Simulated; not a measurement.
# C6H16Cl2GeN2: a spread of methods and bases, part 2 of 2

Gaussian basis; the settings change from run to run.

## (8) CAM-B3LYP/ANO-RCC-VTZP

Options: multiplicity 3, D3(BJ) with three-body dispersion.

in.yaml reads:

```yaml
crystal:
  periodic: [false, false, false]
  atoms:
    - {symbol: C, position_ang: [-2.250701, -0.643292, -2.511343]}
    - {symbol: C, position_ang: [-1.938329, 0.519070, -1.585450]}
    - {symbol: N, position_ang: [-0.637232, 0.393309, -0.950955]}
    - {symbol: C, position_ang: [0.490783, 0.623869, -1.830378]}
    - {symbol: Ge, position_ang: [-0.444034, 0.899177, 0.770083]}
    - {symbol: Cl, position_ang: [-2.112971, 0.072152, 1.862267]}
    - {symbol: Cl, position_ang: [-0.610684, 3.045227, 0.987139]}
    - {symbol: N, position_ang: [1.159305, 0.376666, 1.449008]}
    - {symbol: C, position_ang: [1.833710, 1.255933, 2.385602]}
    - {symbol: C, position_ang: [1.312877, -1.024271, 1.828497]}
    - {symbol: C, position_ang: [0.869773, -2.015849, 0.774294]}
    - {symbol: H, position_ang: [-3.245851, -0.521432, -2.945495]}
    - {symbol: H, position_ang: [-2.226613, -1.586600, -1.961743]}
    - {symbol: H, position_ang: [-1.538797, -0.710444, -3.336616]}
    - {symbol: H, position_ang: [-2.703921, 0.564929, -0.807071]}
    - {symbol: H, position_ang: [-1.998711, 1.466372, -2.143232]}
    - {symbol: H, position_ang: [1.421400, 0.601628, -1.261063]}
    - {symbol: H, position_ang: [0.424353, 1.593571, -2.344857]}
    - {symbol: H, position_ang: [0.552720, -0.159193, -2.592389]}
    - {symbol: H, position_ang: [2.903887, 1.023090, 2.382624]}
    - {symbol: H, position_ang: [1.468935, 1.142219, 3.416660]}
    - {symbol: H, position_ang: [1.715624, 2.298734, 2.096008]}
    - {symbol: H, position_ang: [0.790000, -1.232050, 2.775540]}
    - {symbol: H, position_ang: [2.380762, -1.173123, 2.029482]}
    - {symbol: H, position_ang: [1.091317, -3.028857, 1.116783]}
    - {symbol: H, position_ang: [-0.202730, -1.961999, 0.578855]}
    - {symbol: H, position_ang: [1.393428, -1.849235, -0.168851]}
basis:
  gaussian: {orbitals: ANO-RCC-VTZP}
magnetization: {spin_polarized: true, initial_magnetization: 2}
hamiltonian: {xc: {name: CAM-B3LYP}, dispersion: d3bjatm}
output: {forces: true}
```

The run is started by

```
> dft run in.yaml --threads 11 --pin off --events-out ev --progress --plain --max-ram 174080MiB --backend cuda --devices 0, --max-vram 75GiB
```

Log:

```text
Functional definition: CAM-B3LYP
  name "CAM-B3LYP"
  cite "Yanai, Tew & Handy, Chem. Phys. Lett. 393, 51 (2004) doi:10.1016/j.cplett.2004.06.011"
  cite "Iikura, Tsuneda, Yanai & Hirao, J. Chem. Phys. 115, 3540 (2001) doi:10.1063/1.1383587"
  cite "Becke, Phys. Rev. A 38, 3098 (1988) doi:10.1103/PhysRevA.38.3098"
  cite "Lee, Yang & Parr, Phys. Rev. B 37, 785 (1988) doi:10.1103/PhysRevB.37.785"
  cite "Vosko, Wilk & Nusair, Can. J. Phys. 58, 1200 (1980) doi:10.1139/p80-159"
  parameter alpha = 0.19
  parameter beta = 0.46
  parameter omega = 0.33/bohr
  parameter ac = 0.81
  # Exact exchange under (alpha + beta erf(omega r))/r, Becke's under what is left of 1/r.
  exchange = (1 - alpha - beta)*b88_x + beta*b88_x_sr(omega) + alpha*exact_x + beta*exact_x_lr(omega)
  correlation = (1 - ac)*vwn5_c + ac*lyp_c
3870 factors; their error is unknown
1098 factors; integrals over basis functions are off by at most 8.0e-6 eV
mean field evaluation 1: about -91683.2887 eV, gradient 6.6e1 eV
mean field evaluation 2: about -91660.1627 eV, gradient 9.9e1 eV
mean field evaluation 4: about -91702.8451 eV, gradient 1.5e1 eV
mean field evaluation 8: about -91704.1947 eV, gradient 1.3e0 eV
mean field evaluation 16: about -91704.4648 eV, gradient 8.9e-2 eV
mean field evaluation 32: about -91704.4654 eV, gradient 3.8e-5 eV
mean field -91704.46538285 eV, -3370.0769433005 hartree, gradient 3.3e-5 eV, S^2 2.009614; 4 other end points of the search recorded, 0 dependent functions left out
the calculation of the forces begins
reference -91704.46561822 eV, -3370.0769519501 hartree; 67, 65 occupied and 508, 510 virtual orbitals, 3870 factors
Total energy: -91705.23157409 eV, -3370.1051003093 hartree
Relativity: scalar
Atom 0 at    -2.250701    -0.643292    -2.511343 Å, force     0.121137    -0.364637    -0.302369 eV/Å
Atom 1 at    -1.938329     0.519070    -1.585450 Å, force    -0.560312    -0.239432     0.171848 eV/Å
Atom 2 at    -0.637232     0.393309    -0.950955 Å, force    -0.043269    -0.089689    -6.121675 eV/Å
Atom 3 at     0.490783     0.623869    -1.830378 Å, force     0.517131    -0.681960    -0.189476 eV/Å
Atom 4 at    -0.444034     0.899177     0.770083 Å, force     0.458810     0.755234     4.280288 eV/Å
Atom 5 at    -2.112971     0.072152     1.862267 Å, force    -2.086538    -1.668960     1.451345 eV/Å
Atom 6 at    -0.610684     3.045227     0.987139 Å, force     0.094385     3.259155    -0.077838 eV/Å
Atom 7 at     1.159305     0.376666     1.449008 Å, force     1.167804    -0.940626     0.086275 eV/Å
Atom 8 at     1.833710     1.255933     2.385602 Å, force     0.137736     0.067771     0.008227 eV/Å
Atom 9 at     1.312877    -1.024271     1.828497 Å, force     0.314267     0.180476     0.235162 eV/Å
Atom 10 at     0.869773    -2.015849     0.774294 Å, force    -0.013949    -0.029396    -0.114599 eV/Å
Atom 11 at    -3.245851    -0.521432    -2.945495 Å, force     0.130447     0.032340     0.152279 eV/Å
Atom 12 at    -2.226613    -1.586600    -1.961743 Å, force    -0.054041     0.122417    -0.066258 eV/Å
Atom 13 at    -1.538797    -0.710444    -3.336616 Å, force    -0.092426     0.006348     0.075694 eV/Å
Atom 14 at    -2.703921     0.564929    -0.807071 Å, force     0.275350     0.016609     0.069929 eV/Å
Atom 15 at    -1.998711     1.466372    -2.143232 Å, force     0.373078    -0.200687     0.176844 eV/Å
Atom 16 at     1.421400     0.601628    -1.261063 Å, force    -0.200561     0.048097     0.101792 eV/Å
Atom 17 at     0.424353     1.593571    -2.344857 Å, force    -0.284754    -0.216595     0.207908 eV/Å
Atom 18 at     0.552720    -0.159193    -2.592389 Å, force    -0.105588     0.115871    -0.040963 eV/Å
Atom 19 at     2.903887     1.023090     2.382624 Å, force    -0.057603     0.045286     0.054670 eV/Å
Atom 20 at     1.468935     1.142219     3.416660 Å, force     0.005476     0.003721    -0.116466 eV/Å
Atom 21 at     1.715624     2.298734     2.096008 Å, force    -0.012619    -0.116312     0.036510 eV/Å
Atom 22 at     0.790000    -1.232050     2.775540 Å, force     0.023688     0.012081    -0.130348 eV/Å
Atom 23 at     2.380762    -1.173123     2.029482 Å, force    -0.089454    -0.132097     0.005405 eV/Å
Atom 24 at     1.091317    -3.028857     1.116783 Å, force    -0.073859     0.095597    -0.104520 eV/Å
Atom 25 at    -0.202730    -1.961999     0.578855 Å, force     0.010023    -0.037814     0.086665 eV/Å
Atom 26 at     1.393428    -1.849235    -0.168851 Å, force     0.045641    -0.042798     0.063670 eV/Å
Dipole moment:     0.436488    -0.693772    -1.509528 e Å
```

Run time: 23 s. Hardware: 1 × H100 with 11 threads of AMD EPYC 7R13, shared host; peak host memory 2.8 GiB.

Largest force 6.122 eV/Å, dipole 8.25 D, ⟨S²⟩ 2.010.

## (9) BLYP/cc-pVTZ

Set apart from the defaults: unrestricted orbitals, atoms shaken by 0.15 Å, D3(BJ) with three-body dispersion, high accuracy.

in.yaml reads:

```yaml
crystal:
  periodic: [false, false, false]
  atoms:
    - {symbol: C, position_ang: [-2.151023, -0.576937, -2.452790]}
    - {symbol: C, position_ang: [-2.085471, 0.196816, -1.342518]}
    - {symbol: N, position_ang: [-0.289900, 0.437534, -1.380356]}
    - {symbol: C, position_ang: [0.461494, 0.419870, -1.944236]}
    - {symbol: Ge, position_ang: [-0.346026, 0.944282, 0.895563]}
    - {symbol: Cl, position_ang: [-2.142374, -0.248953, 2.082200]}
    - {symbol: Cl, position_ang: [-0.891193, 3.156347, 1.061866]}
    - {symbol: N, position_ang: [1.053819, 0.425323, 1.360636]}
    - {symbol: C, position_ang: [1.747752, 1.467666, 2.554018]}
    - {symbol: C, position_ang: [1.303628, -1.210332, 2.093825]}
    - {symbol: C, position_ang: [0.966293, -2.052556, 1.210097]}
    - {symbol: H, position_ang: [-3.286187, -0.618357, -2.858061]}
    - {symbol: H, position_ang: [-2.375768, -1.443932, -1.933845]}
    - {symbol: H, position_ang: [-1.600128, -0.545767, -3.482878]}
    - {symbol: H, position_ang: [-2.695987, 0.596458, -0.758248]}
    - {symbol: H, position_ang: [-1.966322, 1.421069, -2.216163]}
    - {symbol: H, position_ang: [1.305024, 0.506656, -1.441603]}
    - {symbol: H, position_ang: [0.438651, 1.619244, -2.303228]}
    - {symbol: H, position_ang: [0.487309, -0.029466, -2.734508]}
    - {symbol: H, position_ang: [2.998411, 0.913498, 2.336293]}
    - {symbol: H, position_ang: [1.348174, 1.129470, 3.322827]}
    - {symbol: H, position_ang: [1.745156, 2.470349, 2.097820]}
    - {symbol: H, position_ang: [0.460922, -1.360189, 2.773350]}
    - {symbol: H, position_ang: [2.198953, -1.252678, 2.290177]}
    - {symbol: H, position_ang: [1.409885, -3.095769, 1.248529]}
    - {symbol: H, position_ang: [-0.190187, -1.986276, 0.484146]}
    - {symbol: H, position_ang: [1.567507, -2.080635, -0.286930]}
basis:
  gaussian: {orbitals: cc-pVTZ}
magnetization: {spin_polarized: true, initial_magnetization: 0}
hamiltonian: {xc: {name: BLYP}, dispersion: d3bjatm}
accuracy: high
output: {forces: true}
```

Launched as before.

Log, shortened:

```text
Functional definition: BLYP
  name "BLYP"
  cite "Becke, Phys. Rev. A 38, 3098 (1988) doi:10.1103/PhysRevA.38.3098"
  cite "Lee, Yang & Parr, Phys. Rev. B 37, 785 (1988) doi:10.1103/PhysRevB.37.785"
[...]
10579 factors; integrals over basis functions are off by at most 9.6e-8 eV
[...]
mean field -91000.95441287 eV, -3344.2233920106 hartree, gradient 3.0e-8 eV, S^2 0.725305; 7 other end points of the search recorded, 0 dependent functions left out
[...]
reference -91000.95450425 eV, -3344.2233953688 hartree; 66, 66 occupied and 509, 509 virtual orbitals, 10579 factors
Total energy: -91002.85137236 eV, -3344.2931039862 hartree
Atom 0 at    -2.151023    -0.576937    -2.452790 Å, force    -5.299174    -3.727122    -5.098487 eV/Å
Atom 1 at    -2.085471     0.196816    -1.342518 Å, force    10.088042     5.379688    -8.999978 eV/Å
[...]
Atom 17 at     0.438651     1.619244    -2.303228 Å, force     1.488204     2.289713    -2.206152 eV/Å
Atom 18 at     0.487309    -0.029466    -2.734508 Å, force     1.472045    -5.788562   -10.176642 eV/Å
Atom 19 at     2.998411     0.913498     2.336293 Å, force    -3.236045     2.046144     1.268756 eV/Å
Atom 20 at     1.348174     1.129470     3.322827 Å, force    -3.392988    -1.999301     7.348169 eV/Å
Atom 21 at     1.745156     2.470349     2.097820 Å, force    -0.250384    -0.354168     0.953427 eV/Å
Atom 22 at     0.460922    -1.360189     2.773350 Å, force     0.451034     1.054284     1.484173 eV/Å
Atom 23 at     2.198953    -1.252678     2.290177 Å, force     9.038791     0.225925     3.164290 eV/Å
Atom 24 at     1.409885    -3.095769     1.248529 Å, force    -1.054421     0.800331     0.434815 eV/Å
Atom 25 at    -0.190187    -1.986276     0.484146 Å, force     2.867886    -0.465199     3.104432 eV/Å
Atom 26 at     1.567507    -2.080635    -0.286930 Å, force    -0.336873     0.695802     2.985676 eV/Å
Dipole moment:     0.737300    -0.727179    -0.179793 e Å
```

It took 27 s on 1 × H100 with 11 threads of AMD EPYC 7R13, shared host; peak host memory 3 GiB.

Largest force 77.203 eV/Å, dipole 5.05 D, ⟨S²⟩ 0.725. The spin excess of 0.73 shows a contaminated determinant.

## (10) B3LYP/def2-SVP

Set apart from the defaults: multiplicity 3, finite nuclei, a point charge of 2.00 e beside it, D3(BJ) dispersion.

in.yaml reads:

```yaml
crystal:
  periodic: [false, false, false]
  atoms:
    - {symbol: C, position_ang: [-2.250701, -0.643292, -2.511343]}
    - {symbol: C, position_ang: [-1.938329, 0.519070, -1.585450]}
    - {symbol: N, position_ang: [-0.637232, 0.393309, -0.950955]}
    - {symbol: C, position_ang: [0.490783, 0.623869, -1.830378]}
    - {symbol: Ge, position_ang: [-0.444034, 0.899177, 0.770083]}
    - {symbol: Cl, position_ang: [-2.112971, 0.072152, 1.862267]}
    - {symbol: Cl, position_ang: [-0.610684, 3.045227, 0.987139]}
    - {symbol: N, position_ang: [1.159305, 0.376666, 1.449008]}
    - {symbol: C, position_ang: [1.833710, 1.255933, 2.385602]}
    - {symbol: C, position_ang: [1.312877, -1.024271, 1.828497]}
    - {symbol: C, position_ang: [0.869773, -2.015849, 0.774294]}
    - {symbol: H, position_ang: [-3.245851, -0.521432, -2.945495]}
    - {symbol: H, position_ang: [-2.226613, -1.586600, -1.961743]}
    - {symbol: H, position_ang: [-1.538797, -0.710444, -3.336616]}
    - {symbol: H, position_ang: [-2.703921, 0.564929, -0.807071]}
    - {symbol: H, position_ang: [-1.998711, 1.466372, -2.143232]}
    - {symbol: H, position_ang: [1.421400, 0.601628, -1.261063]}
    - {symbol: H, position_ang: [0.424353, 1.593571, -2.344857]}
    - {symbol: H, position_ang: [0.552720, -0.159193, -2.592389]}
    - {symbol: H, position_ang: [2.903887, 1.023090, 2.382624]}
    - {symbol: H, position_ang: [1.468935, 1.142219, 3.416660]}
    - {symbol: H, position_ang: [1.715624, 2.298734, 2.096008]}
    - {symbol: H, position_ang: [0.790000, -1.232050, 2.775540]}
    - {symbol: H, position_ang: [2.380762, -1.173123, 2.029482]}
    - {symbol: H, position_ang: [1.091317, -3.028857, 1.116783]}
    - {symbol: H, position_ang: [-0.202730, -1.961999, 0.578855]}
    - {symbol: H, position_ang: [1.393428, -1.849235, -0.168851]}
basis:
  gaussian: {orbitals: def2-SVP, nuclear_model: gaussian, point_charges: [{charge: 2.00, position_ang: [6.640, 0.063, -0.866]}]}
magnetization: {spin_polarized: true, initial_magnetization: 2}
hamiltonian: {xc: {name: B3LYP}, dispersion: d3bj}
```

The run is started by

```
> dft run in.yaml --threads 11 --pin off --events-out ev --progress --plain --max-ram 174080MiB --backend cpu
```

Log, shortened:

```text
Functional definition: B3LYP
  name "B3LYP"
  cite "Stephens, Devlin, Chabalowski & Frisch, J. Phys. Chem. 98, 11623 (1994) doi:10.1021/j100096a001"
  cite "Becke, Phys. Rev. A 38, 3098 (1988) doi:10.1103/PhysRevA.38.3098"
  cite "Lee, Yang & Parr, Phys. Rev. B 37, 785 (1988) doi:10.1103/PhysRevB.37.785"
  cite "Vosko, Wilk & Nusair, Can. J. Phys. 58, 1200 (1980) doi:10.1139/p80-159"
[...]
2621 factors; integrals over basis functions are off by at most 1.4e-3 eV
[...]
mean field -91004.25871247 eV, -3344.3448227814 hartree, gradient 5.2e-6 eV, S^2 2.007013; 10 other end points of the search recorded, 0 dependent functions left out
reference -91004.25907650 eV, -3344.3448361592 hartree; 67, 65 occupied and 193, 195 virtual orbitals, 2621 factors
Total energy: -91005.78737731 eV, -3344.4010001779 hartree
```

Wall time 26 s (11 threads of AMD EPYC 7R13, shared host).

⟨S²⟩ 2.007.

## (11) The runs in one table

| level | charge | multiplicity | geometry | functions | energy (eV) | time |
| --- | --- | --- | --- | --- | --- | --- |
| RPA/aug-cc-pVDZ | 0 | 1 | relaxed | 418 | -90950.992 | 17 s |
| revPBE/cc-pVTZ-DK | 0 | 3 | scaled | 575 | -91692.751 | 47 s |
| BHLYP/def2-SVPD | 0 | 1 | shaken | 380 | -90960.120 | 14 s |
| B3LYP/def2-mTZVPP | 0 | 1 | relaxed | 332 | -91035.407 | 16 s |
| PBE-QIDH/aug-cc-pVTZ | 0 | 1 | relaxed | 895 | -90994.397 | 31 s |
| PBE/def2-TZVP | 0 | 1 | relaxed | 466 | -91003.214 | 8 s |
| CAM-B3LYP/ANO-RCC-VTZP | 0 | 3 | relaxed | 575 | -91705.232 | 23 s |
| BLYP/cc-pVTZ | 0 | 1 | shaken | 575 | -91002.851 | 27 s |
| B3LYP/def2-SVP | 0 | 3 | relaxed, point charge | 260 | -91005.787 | 26 s |

## (12) What came out

The summary covers parts 1 to 2.

```
                                         quantity                    value
                                             runs                        9
                                         quickest       PBE/def2-TZVP, 8 s
                                          slowest  revPBE/cc-pVTZ-DK, 47 s
spread of total energies, same state and geometry                  84.4 eV
                  dipole, same state and geometry           2.54 to 2.67 D
```

What this shows: Run time spans a factor of 6, from PBE/def2-TZVP to revPBE/cc-pVTZ-DK. The jobs differ in tasks and options as well as level. Total energies at one charge and spin differ by 84 eV between levels, so only differences within one level mean anything. At the PBE0-D4/def2-TZVP geometry and in the same state, runs without warnings or point charges leave forces up to 0.60 eV/Å (B3LYP/def2-mTZVPP), against 77.2 eV/Å where the atoms were moved. At that geometry and state the dipole changes by 5 % between the lowest and highest value.
